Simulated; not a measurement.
**CH₃ClO₂Si: single points with varied inputs**

Aim: run CH₃ClO₂Si under a spread of inputs, and see what each costs and gives.

Method: the settings change from run to run; program: unnamed code, Gaussian basis.

## (1) The relaxed structure

The geometry comes from an earlier relaxation with PBE0-D4 in a triple-zeta def2 set; it is a stationary point, not always the lowest conformer.

SMILES `ClC1O[SiH2]O1`, 8 atoms, charge 0, spin multiplicity 1.

Atoms are counted from 1 here; the program's logs count them from 0.

Bond lengths: Cl1–C2 1.787 Å, C2–O3 1.403 Å, C2–O5 1.403 Å, C2–H6 1.090 Å, O3–Si4 1.674 Å, Si4–O5 1.674 Å, Si4–H7 1.478 Å, Si4–H8 1.479 Å. Angles: Cl1–C2–O3 111.5°, Cl1–C2–O5 111.5°, Cl1–C2–H6 106.1°, O3–C2–O5 102.3°, O3–C2–H6 112.7°, O5–C2–H6 112.7°, C2–O3–Si4 88.1°, O3–Si4–O5 81.5°, O3–Si4–H7 114.7°, O3–Si4–H8 116.0°, O5–Si4–H7 114.7°, O5–Si4–H8 116.0°, H7–Si4–H8 111.1°, C2–O5–Si4 88.1°.

## (2) B3LYP5/def2-SVPD

This run has charge +1, multiplicity 2, restricted open-shell orbitals.

File in.yaml:

```yaml
crystal:
  periodic: [false, false, false]
  atoms:
    - {symbol: Cl, position_ang: [-2.195871, 0.509656, 0.974368]}
    - {symbol: C, position_ang: [-0.524188, 0.766622, 0.397635]}
    - {symbol: O, position_ang: [0.378461, -0.100723, 1.032016]}
    - {symbol: Si, position_ang: [0.716137, -0.757858, -0.470624]}
    - {symbol: O, position_ang: [-0.384373, 0.408684, -0.952118]}
    - {symbol: H, position_ang: [-0.298604, 1.817288, 0.580653]}
    - {symbol: H, position_ang: [2.098741, -0.537850, -0.945701]}
    - {symbol: H, position_ang: [0.301897, -2.163018, -0.672126]}
basis:
  gaussian: {orbitals: def2-SVPD}
total_charge: 1
magnetization: {spin_polarized: false, initial_magnetization: 1}
hamiltonian: {xc: {name: B3LYP5}}
```

Run with:

```bash
dft run in.yaml --threads 2 --pin off --events-out ev --progress --plain --max-ram 4352MiB
```

The program printed:

```text
Functional definition: B3LYP5
  name "B3LYP5"
  cite "Stephens, Devlin, Chabalowski & Frisch, J. Phys. Chem. 98, 11623 (1994) doi:10.1021/j100096a001"
  cite "Becke, Phys. Rev. A 38, 3098 (1988) doi:10.1103/PhysRevA.38.3098"
  cite "Lee, Yang & Parr, Phys. Rev. B 37, 785 (1988) doi:10.1103/PhysRevB.37.785"
  cite "Vosko, Wilk & Nusair, Can. J. Phys. 58, 1200 (1980) doi:10.1139/p80-159"
  parameter a0 = 0.2
  parameter ax = 0.72
  parameter ac = 0.81
  exchange = (1 - a0 - ax)*slater_x + ax*b88_x + a0*exact_x
  correlation = (1 - ac)*vwn5_c + ac*lyp_c
1244 factors; their error is unknown
mean field evaluation 1: about -25538.7905 eV, gradient 9.1e1 eV
mean field evaluation 2: about -25440.8131 eV, gradient 2.0e2 eV
mean field evaluation 4: about -25550.5158 eV, gradient 3.4e1 eV
mean field evaluation 8: about -25555.2726 eV, gradient 5.0e0 eV
mean field evaluation 16: about -25555.3685 eV, gradient 3.0e-2 eV
mean field evaluation 32: about -25555.4719 eV, gradient 3.0e-4 eV
mean field evaluation 64: about -25555.4719 eV, gradient 2.7e-6 eV
mean field evaluation 96: about -25555.0710 eV, gradient 9.4e0 eV
mean field evaluation 128: about -25498.5309 eV, gradient 5.2e1 eV
mean field -25555.47188697 eV, -939.1462697250 hartree, gradient 6.1e-6 eV, S^2 0.750000; 11 other end points of the search recorded, 0 dependent functions left out
reference -25555.47214544 eV, -939.1462792239 hartree; 28, 27 occupied and 113, 114 virtual orbitals, 1244 factors
Total energy: -25555.47214544 eV, -939.1462792239 hartree
```

It took 51 s on 2 threads of Arm Neoverse V1, shared host; peak memory 0.66 GiB.

## (3) RPA/def2-mTZVPP

Options: atoms shaken by 0.08 Å, high accuracy, the search for lower states set to full.

File in.yaml:

```yaml
crystal:
  periodic: [false, false, false]
  atoms:
    - {symbol: Cl, position_ang: [-2.291991, 0.515751, 0.960038]}
    - {symbol: C, position_ang: [-0.566183, 0.742890, 0.357306]}
    - {symbol: O, position_ang: [0.339558, -0.137657, 0.963333]}
    - {symbol: Si, position_ang: [0.588076, -0.727113, -0.501513]}
    - {symbol: O, position_ang: [-0.519165, 0.523841, -0.997762]}
    - {symbol: H, position_ang: [-0.307882, 1.877881, 0.511758]}
    - {symbol: H, position_ang: [2.092726, -0.536845, -0.931737]}
    - {symbol: H, position_ang: [0.405718, -2.137139, -0.722593]}
basis:
  gaussian: {orbitals: def2-mTZVPP}
hamiltonian: {xc: {name: PBE}}
correlation: {method: rpa}
accuracy: high
scf: {lower_state_search: full}
```

The command is unchanged.

The program printed, shortened:

```text
Functional definition: PBE
  name "PBE"
  cite "Perdew, Burke & Ernzerhof, Phys. Rev. Lett. 77, 3865 (1996) doi:10.1103/PhysRevLett.77.3865"
  parent pbe
[...]
2690 factors; integrals over basis functions are off by at most 3.9e-9 eV
[...]
mean field -25568.16787493 eV, -939.6128386770 hartree, gradient 8.0e-8 eV, S^2 0.000000; 0 other end points of the search recorded, 0 dependent functions left out
13 core orbitals not correlated: weight in the atoms' cores, before any rotation towards them, 1.000 or more for the frozen orbitals, at most 0.000 for the correlated occupied ones
reference -25519.05968644 eV, -937.8081460368 hartree; 15, 15 occupied and 108, 108 virtual orbitals, 2690 factors
Total energy: -25553.35609717 eV, -939.0685158842 hartree
```

Run time: 15 s. Hardware: 2 threads of Arm Neoverse V1, shared host; peak memory 0.72 GiB.

## (4) CAM-B3LYP/def2-SVP

Options: unrestricted orbitals, atoms shaken by 0.03 Å, D3(BJ) with three-body dispersion, the search for lower states set to light.

File in.yaml:

```yaml
crystal:
  periodic: [false, false, false]
  atoms:
    - {symbol: Cl, position_ang: [-2.178706, 0.548398, 1.016342]}
    - {symbol: C, position_ang: [-0.519702, 0.740167, 0.431282]}
    - {symbol: O, position_ang: [0.383102, -0.086275, 0.984192]}
    - {symbol: Si, position_ang: [0.745181, -0.769206, -0.420016]}
    - {symbol: O, position_ang: [-0.396250, 0.365224, -0.930937]}
    - {symbol: H, position_ang: [-0.306632, 1.760410, 0.586262]}
    - {symbol: H, position_ang: [2.143842, -0.565519, -0.974944]}
    - {symbol: H, position_ang: [0.317133, -2.152935, -0.654788]}
basis:
  gaussian: {orbitals: def2-SVP}
magnetization: {spin_polarized: true, initial_magnetization: 0}
hamiltonian: {xc: {name: CAM-B3LYP}, dispersion: d3bjatm}
scf: {lower_state_search: light}
output: {forces: true}
```

Same command.

The program printed, shortened:

```text
Functional definition: CAM-B3LYP
  name "CAM-B3LYP"
  cite "Yanai, Tew & Handy, Chem. Phys. Lett. 393, 51 (2004) doi:10.1016/j.cplett.2004.06.011"
  cite "Iikura, Tsuneda, Yanai & Hirao, J. Chem. Phys. 115, 3540 (2001) doi:10.1063/1.1383587"
  cite "Becke, Phys. Rev. A 38, 3098 (1988) doi:10.1103/PhysRevA.38.3098"
  cite "Lee, Yang & Parr, Phys. Rev. B 37, 785 (1988) doi:10.1103/PhysRevB.37.785"
  cite "Vosko, Wilk & Nusair, Can. J. Phys. 58, 1200 (1980) doi:10.1139/p80-159"
[...]
  # Exact exchange under (alpha + beta erf(omega r))/r, Becke's under what is left of 1/r.
[...]
879 factors; integrals over basis functions are off by at most 1.3e-3 eV
288 factors; integrals over basis functions are off by at most 7.4e-6 eV
[...]
mean field -25568.92139656 eV, -939.6405300860 hartree, gradient 8.3e-5 eV, S^2 0.000000; 0 other end points of the search recorded, 0 dependent functions left out
[...]
reference -25568.92150930 eV, -939.6405342292 hartree; 28, 28 occupied and 65, 65 virtual orbitals, 879 factors
Total energy: -25569.07124023 eV, -939.6460367396 hartree
Atom 0 at    -2.178706     0.548398     1.016342 Å, force    -0.361740    -0.301760     0.231703 eV/Å
Atom 1 at    -0.519702     0.740167     0.431282 Å, force    -1.219138    -0.102347    -1.899298 eV/Å
Atom 2 at     0.383102    -0.086275     0.984192 Å, force     0.846814    -0.261702     4.251339 eV/Å
Atom 3 at     0.745181    -0.769206    -0.420016 Å, force     1.111739    -1.134764    -3.320271 eV/Å
Atom 4 at    -0.396250     0.365224    -0.930937 Å, force    -0.328870     0.415199    -0.073560 eV/Å
Atom 5 at    -0.306632     1.760410     0.586262 Å, force     0.466211     1.725861     0.231157 eV/Å
Atom 6 at     2.143842    -0.565519    -0.974944 Å, force    -0.552066    -0.032285     0.431308 eV/Å
Atom 7 at     0.317133    -2.152935    -0.654788 Å, force     0.037049    -0.308202     0.147622 eV/Å
Dipole moment:     0.444274    -0.136841    -0.070154 e Å
```

It took 4 s on 2 threads of Arm Neoverse V1, shared host; peak memory 0.29 GiB.

Largest force 4.343 eV/Å, dipole 2.26 D, ⟨S²⟩ 0.000.

## (5) SPW92/x2c-TZVPPall

File in.yaml:

```yaml
crystal:
  periodic: [false, false, false]
  atoms:
    - {symbol: Cl, position_ang: [-2.195871, 0.509656, 0.974368]}
    - {symbol: C, position_ang: [-0.524188, 0.766622, 0.397635]}
    - {symbol: O, position_ang: [0.378461, -0.100723, 1.032016]}
    - {symbol: Si, position_ang: [0.716137, -0.757858, -0.470624]}
    - {symbol: O, position_ang: [-0.384373, 0.408684, -0.952118]}
    - {symbol: H, position_ang: [-0.298604, 1.817288, 0.580653]}
    - {symbol: H, position_ang: [2.098741, -0.537850, -0.945701]}
    - {symbol: H, position_ang: [0.301897, -2.163018, -0.672126]}
basis:
  gaussian: {orbitals: x2c-TZVPPall}
hamiltonian: {xc: {name: SPW92}}
output: {forces: true}
```

Launched as before.

The program printed, shortened:

```text
Functional definition: SPW92
  name "SPW92"
  cite "Dirac, Proc. Camb. Phil. Soc. 26, 376 (1930) doi:10.1017/S0305004100016108"
  cite "Slater, Phys. Rev. 81, 385 (1951) doi:10.1103/PhysRev.81.385"
  cite "Perdew & Wang, Phys. Rev. B 45, 13244 (1992) doi:10.1103/PhysRevB.45.13244"
[...]
1258 factors; their error is unknown
[...]
mean field -25531.25414034 eV, -938.2562839518 hartree, gradient 1.7e-5 eV, S^2 0.000000; 0 other end points of the search recorded, 0 dependent functions left out
[...]
reference -25531.25417540 eV, -938.2562852402 hartree; 28, 28 occupied and 191, 191 virtual orbitals, 1258 factors
Total energy: -25531.25417540 eV, -938.2562852402 hartree
Relativity: scalar
Atom 0 at    -2.195871     0.509656     0.974368 Å, force     0.070582    -0.009979    -0.029698 eV/Å
Atom 1 at    -0.524188     0.766622     0.397635 Å, force     0.002056    -0.432431    -0.111813 eV/Å
Atom 2 at     0.378461    -0.100723     1.032016 Å, force    -0.059017     0.057583     0.080969 eV/Å
Atom 3 at     0.716137    -0.757858    -0.470624 Å, force    -0.096521     0.071399     0.055440 eV/Å
Atom 4 at    -0.384373     0.408684    -0.952118 Å, force    -0.086572     0.075983     0.009297 eV/Å
Atom 5 at    -0.298604     1.817288     0.580653 Å, force     0.060466     0.370019     0.071752 eV/Å
Atom 6 at     2.098741    -0.537850    -0.945701 Å, force     0.178043     0.057280    -0.053745 eV/Å
Atom 7 at     0.301897    -2.163018    -0.672126 Å, force    -0.069038    -0.189853    -0.022200 eV/Å
Dipole moment:     0.421173    -0.123231    -0.193565 e Å
```

It took 2.9 s on 2 threads of Arm Neoverse V1, shared host; peak memory 0.28 GiB.

Largest force 0.447 eV/Å, dipole 2.30 D.

## (6) PBE0/cc-pVDZ

This run has charge -1, multiplicity 2, the search for lower states set to light.

in.yaml, as its differences from that of step 5:

```diff
@@ -12,4 +12,7 @@
 basis:
-  gaussian: {orbitals: x2c-TZVPPall}
-hamiltonian: {xc: {name: SPW92}}
+  gaussian: {orbitals: cc-pVDZ}
+total_charge: -1
+magnetization: {spin_polarized: true, initial_magnetization: 1}
+hamiltonian: {xc: {name: PBE0}}
+scf: {lower_state_search: light}
 output: {forces: true}
```

Launched as before.

The program printed, shortened:

```text
Functional definition: PBE0
  name "PBE0"
  cite "Adamo & Barone, J. Chem. Phys. 110, 6158 (1999) doi:10.1063/1.478522"
  cite "Perdew, Burke & Ernzerhof, Phys. Rev. Lett. 77, 3865 (1996) doi:10.1103/PhysRevLett.77.3865"
  parent pbe
[...]
892 factors; integrals over basis functions are off by at most 1.3e-3 eV
[...]
mean field -25567.00021250 eV, -939.5699278744 hartree, gradient 6.8e-5 eV, S^2 0.753758; 1 other end points of the search recorded, 0 dependent functions left out
[...]
reference -25567.00023872 eV, -939.5699288380 hartree; 29, 28 occupied and 64, 65 virtual orbitals, 892 factors
Total energy: -25567.00023872 eV, -939.5699288380 hartree
Atom 0 at    -2.195871     0.509656     0.974368 Å, force    -1.245447    -0.053582     0.465075 eV/Å
Atom 1 at    -0.524188     0.766622     0.397635 Å, force     1.091686     0.028213    -0.412473 eV/Å
Atom 2 at     0.378461    -0.100723     1.032016 Å, force    -1.594101     2.072553     1.868923 eV/Å
Atom 3 at     0.716137    -0.757858    -0.470624 Å, force     3.713053    -4.690620    -2.631816 eV/Å
Atom 4 at    -0.384373     0.408684    -0.952118 Å, force    -2.052735     2.378822     0.676011 eV/Å
Atom 5 at    -0.298604     1.817288     0.580653 Å, force    -0.110480     0.463030     0.161354 eV/Å
Atom 6 at     2.098741    -0.537850    -0.945701 Å, force     0.362665     0.141648    -0.103065 eV/Å
Atom 7 at     0.301897    -2.163018    -0.672126 Å, force    -0.164641    -0.340065    -0.024010 eV/Å
Dipole moment:    -0.518213     0.615218     0.357187 e Å
```

Run time: 4.2 s. Hardware: 2 threads of Arm Neoverse V1, shared host; peak memory 0.26 GiB.

Largest force 6.536 eV/Å, ⟨S²⟩ 0.754.

[end of part 1 of 2]
